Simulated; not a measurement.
# ScB (triplet): wave-function methods side by side at distance Sc1–B2 = 3.011 Å, def2-SVP

How much of the correlation energy of ScB (triplet) does each wave-function method recover here?

Program: an electronic-structure code, Gaussian basis. Level of theory: def2-SVP, core rule «outside noble gas», up to 10 orbitals frozen. These are calculated values, not measurements.

Plan: UHF; CCSD(T) on ROHF; CCSD(T) on UHF; CISD; CCSDT(Q) on ROHF; CCSDT(Q) on UHF; CASSCF and MRCISD+Q, 4 electrons in 4 orbitals; CASSCF and NEVPT2, 4 electrons in 4 orbitals; Full CI; Full CI in the symmetry of the determinant.

46 further runs of the same task are left out: 22 for a known fault of the program, 13 that didn't finish, 11 set aside as unsound or not needed.

## Step 1: What is computed

The geometry derives from a PBE0/def2-TZVP stationary point (not a proven minimum). One bond is set to the value named and the two fragments are kept rigid.

2 atoms, charge 0, spin multiplicity 3.

Atoms are counted from 1 here; the program's logs count them from 0.

Bond lengths: Sc1–B2 3.011 Å.

In the tables R marks a restricted open-shell determinant and U an unrestricted one; 'pair' is the active space of 4 electrons in 4 orbitals; energies count from the table's Hartree-Fock row.

## Step 2: UHF

The input, in.yaml:

```yaml
crystal:
  periodic: [false, false, false]
  atoms:
    - {symbol: Sc, position_ang: [0.000000, 0.000000, 0.000000]}
    - {symbol: B, position_ang: [0.000000, 0.000000, 3.011000]}
basis:
  gaussian: {orbitals: def2-SVP}
magnetization: {spin_polarized: true, initial_magnetization: 2}
hamiltonian: {xc: hf}
output: {orbitals: {seedname: orbitals}}
```

Started as:

```sh
dft run in.yaml --threads 1 --pin off --events-out ev --progress --plain --max-ram 2393MiB
```

The log of the run, cut to the lines that bear on the results:

```text
Functional definition: HF
  name "HF"
  cite "Fock, Z. Phys. 61, 126 (1930) doi:10.1007/BF01340294"
  parent pbe
[...]
492 factors; integrals over basis functions are off by at most 7.3e-4 eV
[...]
mean field -21337.72462757 eV, -784.1469168341 hartree, gradient 6.7e-6 eV, S^2 2.850383; 26 other end points of the search recorded, 0 dependent functions left out
reference -21337.72462757 eV, -784.1469168341 hartree; 14, 12 occupied and 31, 33 virtual orbitals, 492 factors
Total energy: -21337.72462757 eV, -784.1469168341 hartree
```

It took 14 s on 1 thread of Arm Neoverse N1, shared host.

From the report: ⟨S²⟩ of the determinant 2.850 (pure triplet: 2.00). The determinant is far from a pure spin state, so its energy mixes those of several spin states (harmless only where they are near-degenerate, as at dissociation).

## Step 3: CCSD(T) on ROHF

The input, in.yaml:

```yaml
crystal:
  periodic: [false, false, false]
  atoms:
    - {symbol: Sc, position_ang: [0.000000, 0.000000, 0.000000]}
    - {symbol: B, position_ang: [0.000000, 0.000000, 3.011000]}
basis:
  gaussian: {orbitals: def2-SVP}
magnetization: {spin_polarized: false, initial_magnetization: 2}
correlation: {method: ccsd_t, electrons: outside_noble_gas}
```

Launched as before.

The log of the run, cut to the lines that bear on the results:

```text
Functional definition: HF
  name "HF"
  cite "Fock, Z. Phys. 61, 126 (1930) doi:10.1007/BF01340294"
  parent pbe
[...]
492 factors; integrals over basis functions are off by at most 7.3e-4 eV
[...]
mean field -21337.07449605 eV, -784.1230249413 hartree, gradient 1.7e-6 eV, S^2 2.000000; 47 other end points of the search recorded, 0 dependent functions left out
[...]
determinant -21337.07449605 eV, -784.1230249413 hartree, with singles and doubles -21340.00198534 eV, -784.2306081885 hartree
determinant -21337.06480833 eV, -784.1226689241 hartree, with singles and doubles -21339.98097654 eV, -784.2298361294 hartree
determinant -21337.05985858 eV, -784.1224870244 hartree, with singles and doubles -21340.00392655 eV, -784.2306795266 hartree
determinant -21337.05984378 eV, -784.1224864802 hartree, with singles and doubles -21340.00337504 eV, -784.2306592590 hartree
[...]
determinant -21336.57468518 eV, -784.1046572307 hartree, with singles and doubles -21339.49447912 eV, -784.2119576789 hartree
determinant -21336.56106341 eV, -784.1041566399 hartree, with singles and doubles -21339.51874750 eV, -784.2128495252 hartree
determinant -21335.96348232 eV, -784.0821959398 hartree, with singles and doubles -21339.84667990 eV, -784.2249008187 hartree
[...]
unrestricted determinant -21337.72462757 eV, -784.1469168341 hartree, S^2 2.8504
10 core orbitals not correlated: weight in the atoms' cores, before any rotation towards them, 1.000 or more for the frozen orbitals, at most 0.000 for the correlated occupied ones
reference -21337.05985858 eV, -784.1224870244 hartree; 4, 2 occupied and 31, 33 virtual orbitals, 492 factors
second order -1.96065713 eV of doubles, -0.05672570 eV of singles
cycle   1  -2.94661461 eV  change    1.2e-6 eV  update   2.4e-5
[...]
cycle  14  -2.94660965 eV  change    9.9e-7 eV  update   2.4e-6
perturbative correction -0.14770752 eV, -0.0054281514 hartree
Total energy: -21340.15417575 eV, -784.2362010830 hartree
```

Wall time 73 s (1 thread of Arm Neoverse N1, shared host).

From the report: correlation -3.0943 eV; T1 0.094; largest double amplitude 0.18.

## Step 4: CCSD(T) on UHF

in.yaml: that of step 3 with these lines changed.

```diff
@@ -7,3 +7,3 @@
   gaussian: {orbitals: def2-SVP}
-magnetization: {spin_polarized: false, initial_magnetization: 2}
+magnetization: {spin_polarized: true, initial_magnetization: 2}
 correlation: {method: ccsd_t, electrons: outside_noble_gas}
```

Same command.

The log of the run, cut to the lines that bear on the results:

```text
Functional definition: HF
  name "HF"
  cite "Fock, Z. Phys. 61, 126 (1930) doi:10.1007/BF01340294"
  parent pbe
[...]
492 factors; integrals over basis functions are off by at most 7.3e-4 eV
[...]
mean field -21337.72462757 eV, -784.1469168341 hartree, gradient 1.7e-6 eV, S^2 2.850383; 61 other end points of the search recorded, 0 dependent functions left out
determinant -21337.72462757 eV, -784.1469168341 hartree, with singles and doubles -21339.95588997 eV, -784.2289142147 hartree
determinant -21337.72414033 eV, -784.1468989282 hartree, with singles and doubles -21339.95441650 eV, -784.2288600656 hartree
determinant -21337.59677298 eV, -784.1422182643 hartree, with singles and doubles -21339.85752151 eV, -784.2252992407 hartree
determinant -21337.59550355 eV, -784.1421716137 hartree, with singles and doubles -21339.85735939 eV, -784.2252932828 hartree
[...]
determinant -21337.15312658 eV, -784.1259145599 hartree, with singles and doubles -21340.01011666 eV, -784.2309070088 hartree
determinant -21337.08133274 eV, -784.1232761849 hartree, with singles and doubles -21339.86195225 eV, -784.2254620672 hartree
determinant -21336.91006339 eV, -784.1169821525 hartree, with singles and doubles -21339.57620600 eV, -784.2149610863 hartree
[...]
10 core orbitals not correlated: weight in the atoms' cores, before any rotation towards them, 1.000 or more for the frozen orbitals, at most 0.000 for the correlated occupied ones
reference -21337.15972103 eV, -784.1261569017 hartree; 4, 2 occupied and 31, 33 virtual orbitals, 492 factors
second order -1.92483193 eV of doubles, -0.00000000 eV of singles
cycle   1  -2.85015407 eV  change    3.2e-5 eV  update   7.0e-5
[...]
cycle   4  -2.85017485 eV  change   -3.8e-6 eV  update   7.2e-6
perturbative correction -0.15193085 eV, -0.0055833556 hartree
Total energy: -21340.16182673 eV, -784.2364822512 hartree
```

It took 70 s on 1 thread of Arm Neoverse N1, shared host.

From the report: ⟨S²⟩ of the determinant 2.020 (pure triplet: 2.00); correlation -3.0021 eV; T1 0.070; largest double amplitude 0.22.

## Step 5: CISD

The input, in.yaml:

```yaml
crystal:
  periodic: [false, false, false]
  atoms:
    - {symbol: Sc, position_ang: [0.000000, 0.000000, 0.000000]}
    - {symbol: B, position_ang: [0.000000, 0.000000, 3.011000]}
basis:
  gaussian: {orbitals: def2-SVP}
magnetization: {spin_polarized: false, initial_magnetization: 2}
correlation: {active_space: {ras: {orbitals: [2, 2, 31], electrons: 6, max_holes: 2, max_particles: 2}, fixed_orbitals: true}}
```

Launched as before.

The log of the run, cut to the lines that bear on the results:

```text
Functional definition: HF
  name "HF"
  cite "Fock, Z. Phys. 61, 126 (1930) doi:10.1007/BF01340294"
  parent pbe
[...]
492 factors; integrals over basis functions are off by at most 7.3e-4 eV
[...]
mean field -21337.07449605 eV, -784.1230249413 hartree, gradient 1.7e-6 eV, S^2 2.000000; 22 other end points of the search recorded, 0 dependent functions left out
reference -21337.07449605 eV, -784.1230249413 hartree; 14, 12 occupied and 31, 33 virtual orbitals, 492 factors
state -21339.82659410 eV, -784.2241626791 hartree
Total energy: -21339.82659410 eV, -784.2241626791 hartree
```

Wall time 16 s (1 thread of Arm Neoverse N1, shared host).

From the report: 10,136 determinants.

## Step 6: CCSDT(Q) on ROHF

in.yaml: that of step 5 with these lines changed.

```diff
@@ -8,2 +8,2 @@
 magnetization: {spin_polarized: false, initial_magnetization: 2}
-correlation: {active_space: {ras: {orbitals: [2, 2, 31], electrons: 6, max_holes: 2, max_particles: 2}, fixed_orbitals: true}}
+correlation: {method: ccsdt_q, electrons: outside_noble_gas}
```

Same command.

The log of the run, cut to the lines that bear on the results:

```text
Functional definition: HF
  name "HF"
  cite "Fock, Z. Phys. 61, 126 (1930) doi:10.1007/BF01340294"
  parent pbe
[...]
843 factors; integrals over basis functions are off by at most 2.4e-7 eV
[...]
mean field -21337.07452116 eV, -784.1230258639 hartree, gradient 2.6e-6 eV, S^2 2.000000; 46 other end points of the search recorded, 0 dependent functions left out
[...]
determinant -21337.07452116 eV, -784.1230258639 hartree, with singles and doubles -21340.00205619 eV, -784.2306107922 hartree
determinant -21337.06483967 eV, -784.1226700758 hartree, with singles and doubles -21339.98104883 eV, -784.2298387857 hartree
determinant -21337.05988439 eV, -784.1224879725 hartree, with singles and doubles -21340.00399674 eV, -784.2306821060 hartree
determinant -21337.05986931 eV, -784.1224874184 hartree, with singles and doubles -21340.00344537 eV, -784.2306618436 hartree
[...]
determinant -21336.57470826 eV, -784.1046580788 hartree, with singles and doubles -21339.49454751 eV, -784.2119601920 hartree
determinant -21336.56108705 eV, -784.1041575084 hartree, with singles and doubles -21339.51882629 eV, -784.2128524206 hartree
determinant -21335.96350309 eV, -784.0821967032 hartree, with singles and doubles -21339.84673821 eV, -784.2249029617 hartree
unrestricted determinant -21337.72465640 eV, -784.1469178936 hartree, S^2 2.8504
10 core orbitals not correlated: weight in the atoms' cores, before any rotation towards them, 1.000 or more for the frozen orbitals, at most 0.000 for the correlated occupied ones
reference -21337.05988439 eV, -784.1224879725 hartree; 4, 2 occupied and 31, 33 virtual orbitals, 843 factors
second order -1.96072334 eV of doubles, -0.05672500 eV of singles
cycle   1  -2.51434297 eV  change   -5.0e-1 eV  update   1.1e-1
[...]
cycle   5  -3.18208111 eV  change   -3.7e-7 eV  update   5.5e-7
perturbative correction -0.01559273 eV, -0.0005730224 hartree
Total energy: -21340.25755823 eV, -784.2400003189 hartree
```

It took 2.4 min on 1 thread of Arm Neoverse N1, shared host.

From the report: correlation -3.1977 eV; T1 0.096; largest double amplitude 0.24.

## Step 7: CCSDT(Q) on UHF

in.yaml: that of step 6 with these lines changed.

```diff
@@ -7,3 +7,3 @@
   gaussian: {orbitals: def2-SVP}
-magnetization: {spin_polarized: false, initial_magnetization: 2}
+magnetization: {spin_polarized: true, initial_magnetization: 2}
 correlation: {method: ccsdt_q, electrons: outside_noble_gas}
```

Launched as before.

The log of the run, cut to the lines that bear on the results:

```text
Functional definition: HF
  name "HF"
  cite "Fock, Z. Phys. 61, 126 (1930) doi:10.1007/BF01340294"
  parent pbe
[...]
843 factors; integrals over basis functions are off by at most 2.4e-7 eV
[...]
mean field -21337.72465640 eV, -784.1469178936 hartree, gradient 1.4e-9 eV, S^2 2.850383; 60 other end points of the search recorded, 0 dependent functions left out
determinant -21337.72465640 eV, -784.1469178936 hartree, with singles and doubles -21339.95594859 eV, -784.2289163690 hartree
determinant -21337.72416935 eV, -784.1468999946 hartree, with singles and doubles -21339.95447470 eV, -784.2288622045 hartree
determinant -21337.59680433 eV, -784.1422194164 hartree, with singles and doubles -21339.85758363 eV, -784.2253015234 hartree
determinant -21337.59553463 eV, -784.1421727560 hartree, with singles and doubles -21339.85742053 eV, -784.2252955295 hartree
[...]
determinant -21337.15315336 eV, -784.1259155442 hartree, with singles and doubles -21340.01019173 eV, -784.2309097676 hartree
determinant -21337.08136513 eV, -784.1232773755 hartree, with singles and doubles -21339.86202468 eV, -784.2254647290 hartree
determinant -21336.91008836 eV, -784.1169830703 hartree, with singles and doubles -21339.57626951 eV, -784.2149634200 hartree
10 core orbitals not correlated: weight in the atoms' cores, before any rotation towards them, 1.000 or more for the frozen orbitals, at most 0.000 for the correlated occupied ones
reference -21337.15974914 eV, -784.1261579346 hartree; 4, 2 occupied and 31, 33 virtual orbitals, 843 factors
second order -1.92489338 eV of doubles, -0.00000000 eV of singles
cycle   1  -2.40920044 eV  change   -4.8e-1 eV  update   1.1e-1
[...]
cycle  79  -3.07586633 eV  change    2.6e-7 eV  update   6.0e-7
perturbative correction -0.01183561 eV, -0.0004349507 hartree
Total energy: -21340.24745108 eV, -784.2396288879 hartree
```

Run time: 2.3 min. Hardware: 1 thread of Arm Neoverse N1, shared host.

From the report: ⟨S²⟩ of the determinant 2.020 (pure triplet: 2.00); correlation -3.0877 eV; T1 0.073; largest double amplitude 0.28.

[end of part 1 of 2]
